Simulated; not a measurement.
# TiSi: convergence and cost

The task, for TiSi: test the mixing preconditioner, then sweep the SCF method.

Method: DFT r2SCAN, scalar-relativistic, plane waves, PAW.

3 further runs of the same task are left out: 2 that didn't finish, 1 set aside as unsound or not needed. Runs told in other sessions of the task aren't counted.

## Step 1: Starting point

It takes space group Amm2 (No. 38, orthorhombic). The conventional cell has a = 3.799 Å, b = 3.613 Å, c = 4.279 Å, α = 90.00°, β = 90.00°, γ = 90.00°. Ti (site symmetry mm2) has 8 Si at 2.62 to 2.90 Å and 4 Ti at 2.80 Å in its first shell of neighbours. 

Coordinates:

```xyz
2
Lattice="3.7989 0.0000 0.0000 0.0000 1.8067 2.1395 0.0000 -1.8067 2.1395" Properties=species:S:1:pos:R:3 pbc="T T T"
Ti    0.0000    0.0000    0.1919
Si    1.8995    0.0000    2.3819
```

Source of the structure: the Materials Project (structure only). It is taken as it stands there.

## Step 2: The base run, which the others are set against

Input file input.yaml:

```yaml
crystal:
  lattice:
    - [3.798949, 0.0, 0.0]
    - [0.0, 1.806697, 2.139481]
    - [0.0, -1.806697, 2.139481]
  atoms:
    - { symbol: Ti, position: [0.0, 0.044836, 0.044836] }
    - { symbol: Si, position: [0.5, 0.556664, 0.556664] }
basis:
  ecutwfc: 500
kpoints:
  mp_grid: { grid: [12, 16, 16] }
hamiltonian:
  xc: r2scan
scf:
  occupations: { method: gaussian, width: 0.1 }
output:
  forces: true
  stress: true
  eigenvalues: true
  populations: true
```

Its results, from an earlier run: -1572.2495 eV/atom at zero smearing, pressure -1.93 GPa, largest force 0.043 eV/Å, no gap on the mesh, in 7 SCF cycles and 36 s.

## Step 3: Mixing preconditioner: none

Edit input.yaml of step 2 so:

```diff
@@ -16,2 +16,6 @@
   occupations: { method: gaussian, width: 0.1 }
+  mixing: { preconditioner: none }
+  max_iter: 120
+  lower_state_search: "off"
+  initial_density: { chi_scale: 0, normalization: atom }
 output:
@@ -20,2 +24 @@
   eigenvalues: true
-  populations: true
```

The run is started by

```sh
> dft run input.yaml --threads 1 --pin off --max-ram 2560MiB --backend cpu --events-out ev --progress --plain --runs-dir out
```

The program printed, cut to the lines that bear on the results:

```text
Warning: RAYON_NUM_THREADS=1 ignored (pool sized by the plan → 1); use --threads N
[...]
Pseudopotentials: kind: paw
Pseudopotential: Ti, paw, valence charge 12, recommended cutoff 500 eV (meta_gga), Ti.paw
Pseudopotential: Si, paw, valence charge 4, recommended cutoff 500 eV (meta_gga), Si.paw
Functional definition: r2SCAN
[...]
Crystal: 2 atoms, lattice volume = 29.369 Å³
Basis set: ecut = 500 eV, 741 PW (Γ), exchange–correlation on 120×96×96 points (64 copies of the dense FFT grid, shifted against one another)
Bands: 12, of which v1, the nominal top of the filled ones, is band 8 counted from 1 (7 counted from 0)
Symmetry: 4 space group operations
Space group: Amm2 (ITA 38), of the structure as read, at distance tolerance 3.1e-5 Å
k-points: 511 of 3072 (time reversal used)
[...]
SCF iter   1: F=-3144.259189 eV  HF=-3144.518608 eV  |F-HF|=2.59e-1  |Δ(HF+E_count)|=         —  Δρ=5.00e-2  dr2=6.54e-1  dr2_τ=2.42e-2  ethr=3.10e-3  ⟨swp⟩=5.0  Hψ=34685  notcnv=0
[...]
SCF iter   8: F=-3144.502219 eV  HF=-3144.502219 eV  |F-HF|=2.16e-9  |Δ(HF+E_count)|=   1.15e-8  Δρ=6.24e-6  dr2=7.62e-9  dr2_τ=5.98e-10  ethr=6.25e-10  ⟨swp⟩=5.1  Hψ=27047  notcnv=0
[...]
SCF converged after 8 iterations
Free energy (F): -3144.502219 eV
[...]
E sigma→0 (E₀):  -3144.498916 eV
Entropy (-TS):   -0.006607 eV (-3.304 meV/atom)
Fermi energy:    13.328148 eV
[...]
--- Forces (eV/Å), atoms counted from 1 ---
  atom   1  Ti    -0.00000000     0.00000000     0.04337636
  atom   2  Si     0.00000000    -0.00000000    -0.04342499
[...]
--- Stress (GPa, compression-positive) ---
       -1.192436      -0.000000      -0.000000
       -0.000000      -1.224803       0.000000
       -0.000000       0.000000      -3.374688
  P = ⅓ Tr σ = -1.9306 GPa (-19.306 kbar)
--- Band table (eV; the first three rows and the last of 511) ---
  k-point 0: bands = ["-45.7461", "-21.1079", "-20.6825", "-20.5760", "0.9336", "10.8292", "11.4968", "12.1108", "15.0996", "15.9494", "16.4718", "18.7659"]
[...]
```

Wall time 30 s (1 thread of Intel Xeon Platinum 8488C (Sapphire Rapids), shared host); peak memory 0.65 GiB.

Read-out: -1572.2495 eV/atom at zero smearing, pressure -1.93 GPa, largest force 0.043 eV/Å and no gap on the mesh.

## Step 4: Mixing preconditioner set to kerker

Edit input.yaml of step 3 so:

```diff
@@ -16,3 +16,3 @@
   occupations: { method: gaussian, width: 0.1 }
-  mixing: { preconditioner: none }
+  mixing: { preconditioner: kerker }
   max_iter: 120
```

The run is started by

```sh
> dft run input.yaml --threads 1 --pin off --max-ram 2560MiB --backend cpu --events-out ev --progress --plain --runs-dir out
```

The program printed, cut to the lines that bear on the results:

```text
Warning: RAYON_NUM_THREADS=1 ignored (pool sized by the plan → 1); use --threads N
[...]
[... 4 set-up lines as earlier in the session ...]
[...]
Crystal: 2 atoms, lattice volume = 29.369 Å³
Basis set: ecut = 500 eV, 741 PW (Γ), exchange–correlation on 120×96×96 points (64 copies of the dense FFT grid, shifted against one another)
Bands: 12, of which v1, the nominal top of the filled ones, is band 8 counted from 1 (7 counted from 0)
[... 2 set-up lines as earlier in the session ...]
k-points: 511 of 3072 (time reversal used)
[...]
SCF iter   1: F=-3144.259189 eV  HF=-3144.518608 eV  |F-HF|=2.59e-1  |Δ(HF+E_count)|=         —  Δρ=5.00e-2  dr2=6.54e-1  dr2_τ=2.42e-2  ethr=3.10e-3  ⟨swp⟩=5.0  Hψ=34685  notcnv=0
[...]
SCF iter   8: F=-3144.502219 eV  HF=-3144.502219 eV  |F-HF|=4.91e-9  |Δ(HF+E_count)|=   4.71e-8  Δρ=5.31e-6  dr2=1.05e-8  dr2_τ=5.03e-10  ethr=6.25e-10  ⟨swp⟩=5.1  Hψ=27325  notcnv=0
[...]
SCF converged after 8 iterations
Free energy (F): -3144.502219 eV
[...]
E sigma→0 (E₀):  -3144.498916 eV
Entropy (-TS):   -0.006607 eV (-3.303 meV/atom)
Fermi energy:    13.328149 eV
[...]
--- Forces (eV/Å), atoms counted from 1 ---
  atom   1  Ti    -0.00000000     0.00000000     0.04343535
  atom   2  Si     0.00000000    -0.00000000    -0.04342118
[...]
--- Stress (GPa, compression-positive) ---
       -1.192208      -0.000000      -0.000000
       -0.000000      -1.224419       0.000000
       -0.000000       0.000000      -3.374046
  P = ⅓ Tr σ = -1.9302 GPa (-19.302 kbar)
--- Band table (eV; the first three rows and the last of 511) ---
  k-point 0: bands = ["-45.7461", "-21.1079", "-20.6825", "-20.5760", "0.9336", "10.8292", "11.4967", "12.1108", "15.0996", "15.9494", "16.4718", "18.7659"]
[...]
```

It took 29 s on 1 thread of Intel Xeon Platinum 8488C (Sapphire Rapids), shared host; peak memory 0.64 GiB.

Result: -1572.2495 eV/atom at zero smearing, pressure -1.93 GPa, largest force 0.043 eV/Å and no gap on the mesh.

## Step 5: Mixing preconditioner: ldos

Edit input.yaml of step 4 so:

```diff
@@ -16,3 +16,3 @@
   occupations: { method: gaussian, width: 0.1 }
-  mixing: { preconditioner: kerker }
+  mixing: { preconditioner: ldos }
   max_iter: 120
```

The run is started by

```sh
> dft run input.yaml --threads 1 --pin off --max-ram 2560MiB --backend cpu --events-out ev --progress --plain --runs-dir out
```

The program printed, cut to the lines that bear on the results:

```text
Warning: RAYON_NUM_THREADS=1 ignored (pool sized by the plan → 1); use --threads N
[...]
[... 4 set-up lines as earlier in the session ...]
[...]
Crystal: 2 atoms, lattice volume = 29.369 Å³
Basis set: ecut = 500 eV, 741 PW (Γ), exchange–correlation on 120×96×96 points (64 copies of the dense FFT grid, shifted against one another)
Bands: 12, of which v1, the nominal top of the filled ones, is band 8 counted from 1 (7 counted from 0)
[... 2 set-up lines as earlier in the session ...]
k-points: 511 of 3072 (time reversal used)
[...]
SCF iter   1: F=-3144.259189 eV  HF=-3144.518608 eV  |F-HF|=2.59e-1  |Δ(HF+E_count)|=         —  Δρ=5.00e-2  dr2=6.54e-1  dr2_τ=2.42e-2  ethr=3.10e-3  ⟨swp⟩=5.0  Hψ=34685  notcnv=0
[...]
SCF iter   7: F=-3144.502219 eV  HF=-3144.502219 eV  |F-HF|=1.69e-9  |Δ(HF+E_count)|=   1.17e-7  Δρ=6.20e-6  dr2=1.02e-8  dr2_τ=3.27e-10  ethr=6.25e-10  ⟨swp⟩=4.4  Hψ=21335  notcnv=0
[...]
SCF converged after 7 iterations
Free energy (F): -3144.502219 eV
[...]
E sigma→0 (E₀):  -3144.498916 eV
Entropy (-TS):   -0.006607 eV (-3.304 meV/atom)
Fermi energy:    13.328166 eV
[...]
--- Forces (eV/Å), atoms counted from 1 ---
  atom   1  Ti    -0.00000000     0.00000000     0.04343767
  atom   2  Si     0.00000000    -0.00000000    -0.04342489
[...]
--- Stress (GPa, compression-positive) ---
       -1.192126      -0.000000      -0.000000
       -0.000000      -1.224498       0.000000
       -0.000000       0.000000      -3.374352
  P = ⅓ Tr σ = -1.9303 GPa (-19.303 kbar)
--- Band table (eV; the first three rows and the last of 511) ---
  k-point 0: bands = ["-45.7460", "-21.1079", "-20.6825", "-20.5760", "0.9336", "10.8292", "11.4968", "12.1108", "15.0997", "15.9494", "16.4719", "18.7659"]
[...]
```

Run time: 34 s. Hardware: 1 thread of Intel Xeon Platinum 8488C (Sapphire Rapids), shared host; peak memory 0.65 GiB.

Read-out: -1572.2495 eV/atom at zero smearing, pressure -1.93 GPa, largest force 0.043 eV/Å and no gap on the mesh.

## Step 6: Mixing preconditioner set to local-kerker

Edit input.yaml of step 5 so:

```diff
@@ -16,3 +16,3 @@
   occupations: { method: gaussian, width: 0.1 }
-  mixing: { preconditioner: ldos }
+  mixing: { preconditioner: local_kerker }
   max_iter: 120
```

The run is started by

```sh
> dft run input.yaml --threads 1 --pin off --max-ram 2560MiB --backend cpu --events-out ev --progress --plain --runs-dir out
```

The program printed, cut to the lines that bear on the results:

```text
Warning: RAYON_NUM_THREADS=1 ignored (pool sized by the plan → 1); use --threads N
[...]
[... 4 set-up lines as earlier in the session ...]
[...]
Crystal: 2 atoms, lattice volume = 29.369 Å³
Basis set: ecut = 500 eV, 741 PW (Γ), exchange–correlation on 120×96×96 points (64 copies of the dense FFT grid, shifted against one another)
Bands: 12, of which v1, the nominal top of the filled ones, is band 8 counted from 1 (7 counted from 0)
[... 2 set-up lines as earlier in the session ...]
k-points: 511 of 3072 (time reversal used)
[...]
SCF iter   1: F=-3144.259189 eV  HF=-3144.518608 eV  |F-HF|=2.59e-1  |Δ(HF+E_count)|=         —  Δρ=5.00e-2  dr2=6.54e-1  dr2_τ=2.42e-2  ethr=3.10e-3  ⟨swp⟩=5.0  Hψ=34685  notcnv=0
[...]
SCF iter   7: F=-3144.502219 eV  HF=-3144.502219 eV  |F-HF|=9.42e-9  |Δ(HF+E_count)|=   2.04e-7  Δρ=9.35e-6  dr2=2.81e-8  dr2_τ=6.98e-10  ethr=6.25e-10  ⟨swp⟩=5.2  Hψ=28555  notcnv=0
[...]
SCF converged after 7 iterations
Free energy (F): -3144.502219 eV
[...]
E sigma→0 (E₀):  -3144.498916 eV
Entropy (-TS):   -0.006607 eV (-3.304 meV/atom)
Fermi energy:    13.328057 eV
[...]
--- Forces (eV/Å), atoms counted from 1 ---
  atom   1  Ti    -0.00000000     0.00000000     0.04344333
  atom   2  Si     0.00000000    -0.00000000    -0.04342077
[...]
--- Stress (GPa, compression-positive) ---
       -1.192449      -0.000000      -0.000000
       -0.000000      -1.225115       0.000000
       -0.000000       0.000000      -3.374971
  P = ⅓ Tr σ = -1.9308 GPa (-19.308 kbar)
--- Band table (eV; the first three rows and the last of 511) ---
  k-point 0: bands = ["-45.7463", "-21.1081", "-20.6827", "-20.5762", "0.9336", "10.8291", "11.4968", "12.1107", "15.0995", "15.9492", "16.4716", "18.7659"]
[...]
```

Run time: 34 s. Hardware: 1 thread of Intel Xeon Platinum 8488C (Sapphire Rapids), shared host; peak memory 0.64 GiB.

Read-out: -1572.2495 eV/atom at zero smearing, pressure -1.93 GPa, largest force 0.043 eV/Å and no gap on the mesh.

## Step 7: The sweep of the mixing preconditioner side by side

All start from plain superposed atomic densities.

```
mixing preconditioner  converged  SCF cycles  energy above the lowest (meV/atom)  CPU time
                 none        yes           8                                0.00      30 s
               kerker        yes           8                                0.00      29 s
                 ldos        yes           7                                0.00      34 s
         local-kerker        yes           7                                0.00      34 s
```

CPU times come from a shared host, so they are rough.

Residual dr2 (eV) at cycles 1, 3, 5 and 9:

```csv
mixing preconditioner,1,3,5,9
none,6.5e-01,1.2e-01,1.1e-04,done
kerker,6.5e-01,4.0e-02,4.8e-05,done
ldos,6.5e-01,1.3e-02,2.2e-06,done
local-kerker,6.5e-01,1.8e-02,2.6e-05,done
```

## Step 8: SCF method: broyden

Edit input.yaml of step 6 so:

```diff
@@ -16,3 +16,3 @@
   occupations: { method: gaussian, width: 0.1 }
-  mixing: { preconditioner: local_kerker }
+  mixing: { algorithm: broyden }
   max_iter: 120
```

The run is started by

```sh
> dft run input.yaml --threads 1 --pin off --max-ram 2560MiB --backend cpu --events-out ev --progress --plain --runs-dir out
```

The program printed, cut to the lines that bear on the results:

```text
Warning: RAYON_NUM_THREADS=1 ignored (pool sized by the plan → 1); use --threads N
[...]
[... 4 set-up lines as earlier in the session ...]
[...]
Crystal: 2 atoms, lattice volume = 29.369 Å³
Basis set: ecut = 500 eV, 741 PW (Γ), exchange–correlation on 120×96×96 points (64 copies of the dense FFT grid, shifted against one another)
Bands: 12, of which v1, the nominal top of the filled ones, is band 8 counted from 1 (7 counted from 0)
[... 2 set-up lines as earlier in the session ...]
k-points: 511 of 3072 (time reversal used)
[...]
SCF converged after 8 iterations
Stability not checked: this state was not tested for a lower state beside it, because the mixer in use, unlike msr1, does not test its closes by its own steps (another_mixer; see scf.mixing.algorithm and scf.lower_state_search)
Free energy (F): -3144.502219 eV
[...]
E sigma→0 (E₀):  -3144.498916 eV
Entropy (-TS):   -0.006607 eV (-3.304 meV/atom)
Fermi energy:    13.328102 eV
[...]
--- Forces (eV/Å), atoms counted from 1 ---
  atom   1  Ti    -0.00000000     0.00000000     0.04342608
  atom   2  Si     0.00000000    -0.00000000    -0.04341531
[...]
--- Stress (GPa, compression-positive) ---
       -1.192939      -0.000000      -0.000000
       -0.000000      -1.225004       0.000000
       -0.000000       0.000000      -3.374882
  P = ⅓ Tr σ = -1.9309 GPa (-19.309 kbar)
--- Band table (eV; the first three rows and the last of 511) ---
  k-point 0: bands = ["-45.7462", "-21.1080", "-20.6825", "-20.5761", "0.9336", "10.8291", "11.4968", "12.1107", "15.0995", "15.9493", "16.4717", "18.7659"]
[...]
```

Wall time 30 s (1 thread of Intel Xeon Platinum 8488C (Sapphire Rapids), shared host); peak memory 0.64 GiB.

Result: -1572.2495 eV/atom at zero smearing, pressure -1.93 GPa, largest force 0.043 eV/Å and no gap on the mesh.

## Step 9: SCF method set to msr1

Edit input.yaml of step 8 so:

```diff
@@ -16,3 +16,3 @@
   occupations: { method: gaussian, width: 0.1 }
-  mixing: { algorithm: broyden }
+  mixing: { algorithm: msr1 }
   max_iter: 120
```

The run is started by

```sh
> dft run input.yaml --threads 1 --pin off --max-ram 2560MiB --backend cpu --events-out ev --progress --plain --runs-dir out
```

The program printed, cut to the lines that bear on the results:

```text
Warning: RAYON_NUM_THREADS=1 ignored (pool sized by the plan → 1); use --threads N
[...]
[... 4 set-up lines as earlier in the session ...]
[...]
Crystal: 2 atoms, lattice volume = 29.369 Å³
Basis set: ecut = 500 eV, 741 PW (Γ), exchange–correlation on 120×96×96 points (64 copies of the dense FFT grid, shifted against one another)
Bands: 12, of which v1, the nominal top of the filled ones, is band 8 counted from 1 (7 counted from 0)
[... 2 set-up lines as earlier in the session ...]
k-points: 511 of 3072 (time reversal used)
[...]
the search or the solves at the SCF's close seem to have found levels that the self-consistency loop had missed (the run counts 2). By its estimate they hold under 1e-12 electrons; where the run keeps them, the occupations were computed again with them
[...]
SCF converged after 7 iterations
Free energy (F): -3144.502219 eV
[...]
E sigma→0 (E₀):  -3144.498916 eV
Entropy (-TS):   -0.006607 eV (-3.304 meV/atom)
Fermi energy:    13.328121 eV
[...]
--- Forces (eV/Å), atoms counted from 1 ---
  atom   1  Ti    -0.00000000     0.00000000     0.04356176
  atom   2  Si     0.00000000    -0.00000000    -0.04341190
[...]
--- Stress (GPa, compression-positive) ---
       -1.191824      -0.000000      -0.000000
       -0.000000      -1.225847       0.000000
       -0.000000       0.000000      -3.376232
  P = ⅓ Tr σ = -1.9313 GPa (-19.313 kbar)
--- Band table (eV; the first three rows and the last of 511) ---
  k-point 0: bands = ["-45.7461", "-21.1079", "-20.6826", "-20.5761", "0.9337", "10.8291", "11.4968", "12.1107", "15.0996", "15.9493", "16.4717", "18.7661"]
[...]
```

Run time: 36 s. Hardware: 1 thread of Intel Xeon Platinum 8488C (Sapphire Rapids), shared host; peak memory 0.67 GiB.

Read-out: -1572.2495 eV/atom at zero smearing, pressure -1.93 GPa, largest force 0.044 eV/Å and no gap on the mesh.

## Step 10: SCF method set to direct-min

Edit input.yaml of step 9 so:

```diff
@@ -16,6 +16,3 @@
   occupations: { method: gaussian, width: 0.1 }
-  mixing: { algorithm: msr1 }
-  max_iter: 120
-  lower_state_search: "off"
-  initial_density: { chi_scale: 0, normalization: atom }
+  algorithm: direct_min
 output:
```

The run is started by

```sh
> dft run input.yaml --threads 1 --pin off --max-ram 2560MiB --backend cpu --events-out ev --progress --plain --runs-dir out
```

The program printed, cut to the lines that bear on the results:

```text
Warning: RAYON_NUM_THREADS=1 ignored (pool sized by the plan → 1); use --threads N
[...]
[... 4 set-up lines as earlier in the session ...]
[...]
Crystal: 2 atoms, lattice volume = 29.369 Å³
Basis set: ecut = 500 eV, 741 PW (Γ), exchange–correlation on 120×96×96 points (64 copies of the dense FFT grid, shifted against one another)
Bands: 12, of which v1, the nominal top of the filled ones, is band 8 counted from 1 (7 counted from 0)
[... 2 set-up lines as earlier in the session ...]
k-points: 511 of 3072 (time reversal used)
[...]
SCF converged after 6 iterations
Stability not checked: this state was not tested for a lower state beside it, because a direct minimisation reached the state, and no test of it is asked (direct_minimisation; see scf.lower_state_search)
Free energy (F): -3144.502219 eV
[...]
E sigma→0 (E₀):  -3144.498916 eV
Entropy (-TS):   -0.006607 eV (-3.304 meV/atom)
Fermi energy:    13.328095 eV
[...]
--- Forces (eV/Å), atoms counted from 1 ---
  atom   1  Ti    -0.00000000     0.00000000     0.04344218
  atom   2  Si     0.00000000    -0.00000000    -0.04341943
[...]
--- Stress (GPa, compression-positive) ---
       -1.192329      -0.000000      -0.000000
       -0.000000      -1.224793       0.000000
       -0.000000       0.000000      -3.374733
  P = ⅓ Tr σ = -1.9306 GPa (-19.306 kbar)
--- Band table (eV; the first three rows and the last of 511) ---
  k-point 0: bands = ["-45.7462", "-21.1080", "-20.6826", "-20.5762", "0.9336", "10.8291", "11.4968", "12.1107", "15.0995", "15.9493", "16.4717", "18.7659"]
[...]
```

Wall time 66 s (1 thread of Intel Xeon Platinum 8488C (Sapphire Rapids), shared host); peak memory 0.86 GiB.

Read-out: -1572.2495 eV/atom at zero smearing, pressure -1.93 GPa, largest force 0.043 eV/Å and no gap on the mesh.

## Step 11: SCF method: davidson

Edit input.yaml of step 10 so:

```diff
@@ -16,3 +16,3 @@
   occupations: { method: gaussian, width: 0.1 }
-  algorithm: direct_min
+  eigensolver: { kind: davidson }
 output:
```

The run is started by

```sh
> dft run input.yaml --threads 1 --pin off --max-ram 2560MiB --backend cpu --events-out ev --progress --plain --runs-dir out
```

The program printed, cut to the lines that bear on the results:

```text
Warning: RAYON_NUM_THREADS=1 ignored (pool sized by the plan → 1); use --threads N
[...]
[... 4 set-up lines as earlier in the session ...]
[...]
Crystal: 2 atoms, lattice volume = 29.369 Å³
Basis set: ecut = 500 eV, 741 PW (Γ), exchange–correlation on 120×96×96 points (64 copies of the dense FFT grid, shifted against one another)
Bands: 12, of which v1, the nominal top of the filled ones, is band 8 counted from 1 (7 counted from 0)
[... 2 set-up lines as earlier in the session ...]
k-points: 511 of 3072 (time reversal used)
[...]
SCF iter   1: F=—  HF=-3144.463657 eV  |F-HF|=—  |Δ(HF+E_count)|=         —  Δρ=1.38e-2  dr2=5.42e-2  dr2_τ=2.13e-2  ethr=1.77e-3  ⟨swp⟩=5.3  Hψ=26815  notcnv=0
[...]
SCF iter   7: F=-3144.502219 eV  HF=-3144.502219 eV  |F-HF|=2.33e-8  |Δ(HF+E_count)|=   3.00e-7  Δρ=1.16e-5  dr2=2.98e-8  dr2_τ=3.99e-10  ethr=8.71e-9  ⟨swp⟩=3.7  Hψ=11433  notcnv=0
[...]
SCF converged after 7 iterations
Free energy (F): -3144.502219 eV
[...]
E sigma→0 (E₀):  -3144.498916 eV
Entropy (-TS):   -0.006607 eV (-3.304 meV/atom)
Fermi energy:    13.328187 eV
[...]
--- Forces (eV/Å), atoms counted from 1 ---
  atom   1  Ti    -0.00000000     0.00000000     0.04343403
  atom   2  Si     0.00000000    -0.00000000    -0.04341929
[...]
--- Stress (GPa, compression-positive) ---
       -1.192928      -0.000000      -0.000000
       -0.000000      -1.224861       0.000000
       -0.000000       0.000000      -3.374187
  P = ⅓ Tr σ = -1.9307 GPa (-19.307 kbar)
--- Band table (eV; the first three rows and the last of 511) ---
  k-point 0: bands = ["-45.7460", "-21.1078", "-20.6824", "-20.5759", "0.9336", "10.8292", "11.4968", "12.1108", "15.0996", "15.9495", "16.4719", "18.7659"]
[...]
```

Wall time 34 s (1 thread of Intel Xeon Platinum 8488C (Sapphire Rapids), shared host); peak memory 0.54 GiB.

Read-out: -1572.2495 eV/atom at zero smearing, pressure -1.93 GPa, largest force 0.043 eV/Å and no gap on the mesh.

## Step 12: What the SCF method changes

Broyden and MSR1 are mixers and start from plain atomic densities here; direct minimisation and the Davidson eigensolver start from the program's default start, so the two pairs are not like for like.

```csv
SCF method,converged,SCF cycles,energy above the lowest (meV/atom),CPU time
broyden,yes,8,0.00,30 s
msr1,yes,7,0.00,36 s
direct-min,yes,6,0.00,66 s
davidson,yes,7,0.00,34 s
```

Times: CPU seconds on a shared machine, a rough guide.

Residual dr2 (eV) at cycles 1, 3, 5 and 9:

```csv
SCF method,1,3,5,9
broyden,6.5e-01,5.6e-02,2.7e-04,done
msr1,6.5e-01,2.1e-01,6.9e-05,done
direct-min,5.4e-02,3.8e-04,1.2e-07,done
davidson,5.4e-02,6.4e-04,1.7e-06,done
```

## Step 13: Results

| quantity | value |
| --- | --- |
| fewest cycles, mixing preconditioner | 7 with ldos and local-kerker |
| fewest cycles, SCF method | 6 with direct-min |

For the mixing preconditioner, the fewest cycles, 7, come with ldos and local-kerker; the most, 8, with none and kerker. A difference of one cycle can be an accident of the threshold. The converged energies agree, as they must where the state is the same. Cycles by SCF method: 6 for direct-min, up to 8 for broyden. Cycles differ in cost: the least time, 30 s, goes to broyden, and the two pairs had different starts.
